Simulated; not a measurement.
# C₂H₈ClGaO: a spread of methods and bases

Aim: run C₂H₈ClGaO under a spread of inputs, and see what each costs and gives.

Method: the settings change from run to run; program: unnamed code, Gaussian basis.

**1. The relaxed structure**

The geometry comes from an earlier relaxation with PBE0-D4 in a triple-zeta def2 set; it is a stationary point, not always the lowest conformer.

SMILES `[CH3][Ga-]([CH3])([OH2+])[Cl]`, 13 atoms, charge 0, spin multiplicity 1.

Atoms are counted from 1 here; the program's logs count them from 0.

Bond lengths: C1–Ga2 1.958 Å, C1–H6 1.092 Å, C1–H7 1.091 Å, C1–H8 1.092 Å, Ga2–C3 1.966 Å, Ga2–O4 2.183 Å, Ga2–Cl5 2.234 Å, C3–H9 1.092 Å, C3–H10 1.093 Å, C3–H11 1.093 Å, O4–H12 0.963 Å, O4–H13 0.971 Å. Angles: Ga2–C1–H6 111.3°, Ga2–C1–H7 110.3°, Ga2–C1–H8 110.2°, H6–C1–H7 108.8°, H6–C1–H8 108.1°, H7–C1–H8 108.0°, C1–Ga2–C3 130.6°, C1–Ga2–O4 102.2°, C1–Ga2–Cl5 112.6°, C3–Ga2–O4 99.8°, C3–Ga2–Cl5 112.4°, O4–Ga2–Cl5 86.4°, Ga2–C3–H9 111.1°, Ga2–C3–H10 111.6°, Ga2–C3–H11 110.0°, H9–C3–H10 109.1°, H9–C3–H11 107.4°, H10–C3–H11 107.5° and more.

**2. r2SCANh/STO-3G**

Set apart from the defaults: D4 dispersion, relativity set to none.

in.yaml reads:

```yaml
crystal:
  periodic: [false, false, false]
  atoms:
    - {symbol: C, position_ang: [-1.803165, 0.255109, -0.859142]}
    - {symbol: Ga, position_ang: [0.083624, 0.004901, -0.397903]}
    - {symbol: C, position_ang: [1.019910, -1.545793, 0.367174]}
    - {symbol: O, position_ang: [0.356077, 1.440590, 1.223642]}
    - {symbol: Cl, position_ang: [1.440567, 1.313045, -1.597827]}
    - {symbol: H, position_ang: [-2.458056, -0.144980, -0.082148]}
    - {symbol: H, position_ang: [-2.022859, 1.315279, -0.993820]}
    - {symbol: H, position_ang: [-2.033680, -0.258667, -1.795323]}
    - {symbol: H, position_ang: [2.049860, -1.294104, 0.628068]}
    - {symbol: H, position_ang: [0.509062, -1.926593, 1.255316]}
    - {symbol: H, position_ang: [1.056004, -2.357414, -0.363413]}
    - {symbol: H, position_ang: [0.931208, 1.092656, 1.913654]}
    - {symbol: H, position_ang: [0.892047, 2.071172, 0.716623]}
basis:
  gaussian: {orbitals: STO-3G}
hamiltonian: {xc: {name: r2SCANh}, dispersion: d4, pseudopotentials: {relativity: none}}
output: {forces: true}
```

Launch:

```console
$ dft run in.yaml --threads 4 --pin off --events-out ev --progress --plain --max-ram 11315MiB
```

Output, shortened:

```text
Functional definition: r2SCANh
  name "r2SCANh"
  cite "Bursch, Neugebauer, Ehlert & Grimme, J. Chem. Phys. 156, 134105 (2022) doi:10.1063/5.0086040"
  cite "Furness, Kaplan, Ning, Perdew & Sun, J. Phys. Chem. Lett. 11, 8208 (2020) doi:10.1021/acs.jpclett.0c02405"
  cite "Furness, Kaplan, Ning, Perdew & Sun, J. Phys. Chem. Lett. 11, 9248 (2020) doi:10.1021/acs.jpclett.0c03077"
  parent r2scan
[...]
602 factors; integrals over basis functions are off by at most 8.0e-5 eV
[...]
mean field -68348.35814806 eV, -2511.7558337602 hartree, gradient 3.2e-5 eV, S^2 0.000000; 0 other end points of the search recorded, 0 dependent functions left out
[...]
reference -68348.35815445 eV, -2511.7558339948 hartree; 38, 38 occupied and 12, 12 virtual orbitals, 602 factors
Total energy: -68348.43612630 eV, -2511.7586994077 hartree
Atom 0 at    -1.803165     0.255109    -0.859142 Å, force     3.243055     0.206145     0.875941 eV/Å
Atom 1 at     0.083624     0.004901    -0.397903 Å, force    -1.088450    -1.724210     0.075187 eV/Å
Atom 2 at     1.019910    -1.545793     0.367174 Å, force    -1.080852     2.911897    -1.018055 eV/Å
Atom 3 at     0.356077     1.440590     1.223642 Å, force    -3.687820    -1.427198    -2.063940 eV/Å
Atom 4 at     1.440567     1.313045    -1.597827 Å, force    -0.866312    -0.602509     1.172035 eV/Å
Atom 5 at    -2.458056    -0.144980    -0.082148 Å, force    -0.137824     0.033046    -0.007767 eV/Å
Atom 6 at    -2.022859     1.315279    -0.993820 Å, force    -0.337693     0.119351    -0.068169 eV/Å
Atom 7 at    -2.033680    -0.258667    -1.795323 Å, force    -0.007032    -0.004403    -0.016444 eV/Å
Atom 8 at     2.049860    -1.294104     0.628068 Å, force     0.205308    -0.226288     0.181711 eV/Å
Atom 9 at     0.509062    -1.926593     1.255316 Å, force     0.085614    -0.064534     0.090122 eV/Å
Atom 10 at     1.056004    -2.357414    -0.363413 Å, force    -0.012162     0.021429    -0.027259 eV/Å
Atom 11 at     0.931208     1.092656     1.913654 Å, force     1.962434    -0.944461     1.781082 eV/Å
Atom 12 at     0.892047     2.071172     0.716623 Å, force     1.721733     1.701734    -0.974442 eV/Å
Dipole moment:     0.080237     0.197830     0.949240 e Å
```

Run time: 1.6 s. Hardware: 4 threads of Arm Neoverse V2, shared host; peak memory 0.61 GiB.

Largest force 4.461 eV/Å, dipole 4.67 D.

**3. PBE0/def2-SVP**

This run has unrestricted orbitals.

in.yaml, as its differences from that of step 2:

```diff
@@ -17,4 +17,5 @@
 basis:
-  gaussian: {orbitals: STO-3G}
-hamiltonian: {xc: {name: r2SCANh}, dispersion: d4, pseudopotentials: {relativity: none}}
+  gaussian: {orbitals: def2-SVP}
+magnetization: {spin_polarized: true, initial_magnetization: 0}
+hamiltonian: {xc: {name: PBE0}}
 output: {forces: true}
```

Same command.

Output, shortened:

```text
Functional definition: PBE0
  name "PBE0"
  cite "Adamo & Barone, J. Chem. Phys. 110, 6158 (1999) doi:10.1063/1.478522"
  cite "Perdew, Burke & Ernzerhof, Phys. Rev. Lett. 77, 3865 (1996) doi:10.1103/PhysRevLett.77.3865"
  parent pbe
[...]
1316 factors; integrals over basis functions are off by at most 1.2e-3 eV
[...]
mean field -69125.17199857 eV, -2540.3032162229 hartree, gradient 4.6e-5 eV, S^2 0.000000; 0 other end points of the search recorded, 0 dependent functions left out
[...]
reference -69125.17202880 eV, -2540.3032173339 hartree; 38, 38 occupied and 94, 94 virtual orbitals, 1316 factors
Total energy: -69125.17202880 eV, -2540.3032173339 hartree
Atom 0 at    -1.803165     0.255109    -0.859142 Å, force     0.276407    -0.056641     0.089054 eV/Å
Atom 1 at     0.083624     0.004901    -0.397903 Å, force    -0.048267     0.000576     0.023042 eV/Å
[...]
Atom 3 at     0.356077     1.440590     1.223642 Å, force    -0.248591    -0.086971    -0.055703 eV/Å
Atom 4 at     1.440567     1.313045    -1.597827 Å, force     0.046369     0.053982     0.000749 eV/Å
Atom 5 at    -2.458056    -0.144980    -0.082148 Å, force    -0.185033    -0.109262     0.207909 eV/Å
Atom 6 at    -2.022859     1.315279    -0.993820 Å, force    -0.060189     0.292171    -0.038030 eV/Å
Atom 7 at    -2.033680    -0.258667    -1.795323 Å, force    -0.058210    -0.139061    -0.254157 eV/Å
Atom 8 at     2.049860    -1.294104     0.628068 Å, force     0.288198     0.059200     0.070142 eV/Å
Atom 9 at     0.509062    -1.926593     1.255316 Å, force    -0.134065    -0.112340     0.242209 eV/Å
Atom 10 at     1.056004    -2.357414    -0.363413 Å, force     0.009403    -0.217103    -0.205082 eV/Å
Atom 11 at     0.931208     1.092656     1.913654 Å, force     0.125131    -0.009769     0.078894 eV/Å
Atom 12 at     0.892047     2.071172     0.716623 Å, force     0.139553     0.071852    -0.072523 eV/Å
Dipole moment:     0.005322    -0.025910     0.742488 e Å
```

Wall time 3.6 s (4 threads of Arm Neoverse V2, shared host); peak memory 0.61 GiB.

Largest force 0.307 eV/Å, dipole 3.57 D, ⟨S²⟩ 0.000.

**4. PBE-QIDH/x2c-TZVPPall**

This run has the search for lower states set to light.

in.yaml, as its differences from that of step 3:

```diff
@@ -17,5 +17,4 @@
 basis:
-  gaussian: {orbitals: def2-SVP}
-magnetization: {spin_polarized: true, initial_magnetization: 0}
-hamiltonian: {xc: {name: PBE0}}
-output: {forces: true}
+  gaussian: {orbitals: x2c-TZVPPall}
+hamiltonian: {xc: {name: PBE-QIDH}}
+scf: {lower_state_search: light}
```

Same command.

Output, shortened:

```text
Functional definition: PBE-QIDH
  name "PBE-QIDH"
  cite "Brémond, Sancho-García, Pérez-Jiménez & Adamo, J. Chem. Phys. 141, 031101 (2014) doi:10.1063/1.4890314"
  cite "Perdew, Burke & Ernzerhof, Phys. Rev. Lett. 77, 3865 (1996) doi:10.1103/PhysRevLett.77.3865"
[...]
1754 factors; integrals over basis functions are off by at most 1.0e-3 eV
[...]
mean field -69675.77342547 eV, -2560.5374454506 hartree, gradient 7.6e-6 eV, S^2 0.000000; 0 other end points of the search recorded, 0 dependent functions left out
17 core orbitals not correlated: weight in the atoms' cores, before any rotation towards them, 1.000 or more for the frozen orbitals, at most 0.000 for the correlated occupied ones
reference -69675.77343938 eV, -2560.5374459617 hartree; 21, 21 occupied and 257, 257 virtual orbitals, 1754 factors
second order -32.32315104 eV of doubles, -0.00000000 eV of singles
Total energy: -69686.54782306 eV, -2560.9333972589 hartree
Relativity: scalar
```

Run time: 8.5 s. Hardware: 4 threads of Arm Neoverse V2, shared host; peak memory 0.91 GiB.

**5. PBE0-DH/x2c-TZVPPall**

Set apart from the defaults: charge -1, multiplicity 2, atoms shaken by 0.15 Å, density fitting with cc-pVTZ-jkfit, a grid of angular degree 47.

in.yaml reads:

```yaml
crystal:
  periodic: [false, false, false]
  atoms:
    - {symbol: C, position_ang: [-1.988323, 0.226354, -0.798800]}
    - {symbol: Ga, position_ang: [-0.067421, 0.161159, -0.563264]}
    - {symbol: C, position_ang: [1.094841, -1.418629, 0.212223]}
    - {symbol: O, position_ang: [0.738985, 1.421461, 1.363304]}
    - {symbol: Cl, position_ang: [1.780380, 1.432838, -1.987264]}
    - {symbol: H, position_ang: [-2.331432, 0.271408, -0.261582]}
    - {symbol: H, position_ang: [-2.041180, 1.416785, -1.002530]}
    - {symbol: H, position_ang: [-1.836188, -0.186001, -1.636979]}
    - {symbol: H, position_ang: [2.010113, -1.023017, 0.791280]}
    - {symbol: H, position_ang: [0.582250, -2.129919, 1.156301]}
    - {symbol: H, position_ang: [1.094062, -2.145428, -0.610448]}
    - {symbol: H, position_ang: [0.743932, 1.084325, 2.011043]}
    - {symbol: H, position_ang: [0.921283, 1.903979, 0.748060]}
basis:
  gaussian: {orbitals: x2c-TZVPPall, fitting: {mean_field: cc-pVTZ-jkfit}, final_grid: {core_spheres: 20, valence_spheres: 16, degree: 47}}
total_charge: -1
magnetization: {spin_polarized: true, initial_magnetization: 1}
hamiltonian: {xc: {name: PBE0-DH}}
output: {forces: true}
```

Same command.

Output, shortened:

```text
Functional definition: PBE0-DH
  name "PBE0-DH"
  cite "Brémond & Adamo, J. Chem. Phys. 135, 024106 (2011) doi:10.1063/1.3604569"
  cite "Perdew, Burke & Ernzerhof, Phys. Rev. Lett. 77, 3865 (1996) doi:10.1103/PhysRevLett.77.3865"
[...]
805 factors; integrals over basis functions are off by at most 1.4e0 eV
[...]
mean field -69673.33621303 eV, -2560.4478795454 hartree, gradient 5.8e-6 eV, S^2 0.754916; 2 other end points of the search recorded, 0 dependent functions left out
17 core orbitals not correlated: weight in the atoms' cores, before any rotation towards them, 1.000 or more for the frozen orbitals, at most 0.000 for the correlated occupied ones
reference -69673.33623693 eV, -2560.4478804237 hartree; 22, 21 occupied and 256, 257 virtual orbitals, 805 factors
second order -35.68300456 eV of doubles, -0.00000000 eV of singles
[...]
Atom 3 at     0.738985     1.421461     1.363304 Å, force    -5.250771     3.893966   -14.505995 eV/Å
Atom 4 at     1.780380     1.432838    -1.987264 Å, force     0.377795     0.368333    -0.040979 eV/Å
Atom 5 at    -2.331432     0.271408    -0.261582 Å, force   -38.305096     1.447983    57.468710 eV/Å
Atom 6 at    -2.041180     1.416785    -1.002530 Å, force     0.444997    -2.491408    -0.392004 eV/Å
Atom 7 at    -1.836188    -0.186001    -1.636979 Å, force    -0.807572    -3.666038    -5.782700 eV/Å
Atom 8 at     2.010113    -1.023017     0.791280 Å, force    -0.937369    -0.893322    -1.935790 eV/Å
Atom 9 at     0.582250    -2.129919     1.156301 Å, force     0.941705     1.836757    -2.354561 eV/Å
Atom 10 at     1.094062    -2.145428    -0.610448 Å, force     1.186047     0.282355     0.256866 eV/Å
Atom 11 at     0.743932     1.084325     2.011043 Å, force     1.167173   -12.055034    24.421151 eV/Å
Atom 12 at     0.921283     1.903979     0.748060 Å, force     4.190192     8.516972    -9.775628 eV/Å
Dipole moment:    -0.601653    -0.072171     1.027002 e Å
```

Run time: 58 s. Hardware: 4 threads of Arm Neoverse V2, shared host; peak memory 1.3 GiB.

Largest force 69.080 eV/Å, ⟨S²⟩ 0.755.

**6. revPBE0/6-31G***

This run has coordinates scaled by 1.12.

in.yaml reads:

```yaml
crystal:
  periodic: [false, false, false]
  atoms:
    - {symbol: C, position_ang: [-2.019545, 0.285722, -0.962239]}
    - {symbol: Ga, position_ang: [0.093659, 0.005490, -0.445652]}
    - {symbol: C, position_ang: [1.142300, -1.731289, 0.411235]}
    - {symbol: O, position_ang: [0.398806, 1.613461, 1.370479]}
    - {symbol: Cl, position_ang: [1.613436, 1.470611, -1.789566]}
    - {symbol: H, position_ang: [-2.753022, -0.162377, -0.092006]}
    - {symbol: H, position_ang: [-2.265603, 1.473113, -1.113079]}
    - {symbol: H, position_ang: [-2.277722, -0.289707, -2.010762]}
    - {symbol: H, position_ang: [2.295843, -1.449397, 0.703436]}
    - {symbol: H, position_ang: [0.570149, -2.157784, 1.405954]}
    - {symbol: H, position_ang: [1.182724, -2.640304, -0.407023]}
    - {symbol: H, position_ang: [1.042953, 1.223774, 2.143292]}
    - {symbol: H, position_ang: [0.999093, 2.319712, 0.802618]}
basis:
  gaussian: {orbitals: "6-31G*"}
hamiltonian: {xc: {name: revPBE0}}
output: {forces: true}
```

Launched as before.

Output, shortened:

```text
Functional definition: revPBE0
  name "revPBE0"
  cite "Zhang & Yang, Phys. Rev. Lett. 80, 890 (1998) doi:10.1103/PhysRevLett.80.890"
  cite "Adamo & Barone, J. Chem. Phys. 110, 6158 (1999) doi:10.1063/1.478522"
  cite "Perdew, Burke & Ernzerhof, Phys. Rev. Lett. 77, 3865 (1996) doi:10.1103/PhysRevLett.77.3865"
[...]
1141 factors; integrals over basis functions are off by at most 8.3e-4 eV
[...]
mean field -69136.13240727 eV, -2540.7060038133 hartree, gradient 2.4e-5 eV, S^2 0.000000; 0 other end points of the search recorded, 0 dependent functions left out
[...]
reference -69136.13244988 eV, -2540.7060053793 hartree; 38, 38 occupied and 77, 77 virtual orbitals, 1141 factors
Total energy: -69136.13244988 eV, -2540.7060053793 hartree
Atom 0 at    -2.019545     0.285722    -0.962239 Å, force    -1.185095     0.238117    -0.382582 eV/Å
[...]
Atom 3 at     0.398806     1.613461     1.370479 Å, force     3.857948     0.629466     0.224989 eV/Å
Atom 4 at     1.613436     1.470611    -1.789566 Å, force    -1.052792    -0.947752     1.064103 eV/Å
Atom 5 at    -2.753022    -0.162377    -0.092006 Å, force     1.936184     1.132371    -2.169905 eV/Å
Atom 6 at    -2.265603     1.473113    -1.113079 Å, force     0.679284    -3.045797     0.408625 eV/Å
Atom 7 at    -2.277722    -0.289707    -2.010762 Å, force     0.738739     1.444773     2.668806 eV/Å
Atom 8 at     2.295843    -1.449397     0.703436 Å, force    -2.960619    -0.679443    -0.749542 eV/Å
Atom 9 at     0.570149    -2.157784     1.405954 Å, force     1.417854     1.145119    -2.515214 eV/Å
Atom 10 at     1.182724    -2.640304    -0.407023 Å, force    -0.136918     2.361915     2.027999 eV/Å
Atom 11 at     1.042953     1.223774     2.143292 Å, force    -2.072707     1.518956    -2.946678 eV/Å
Atom 12 at     0.999093     2.319712     0.802618 Å, force    -1.859403    -2.606185     2.066083 eV/Å
Dipole moment:    -0.147407    -0.194569     0.882554 e Å
```

It took 2 s on 4 threads of Arm Neoverse V2, shared host; peak memory 0.61 GiB.

Largest force 3.915 eV/Å, dipole 4.40 D.

[end of part 1 of 2]
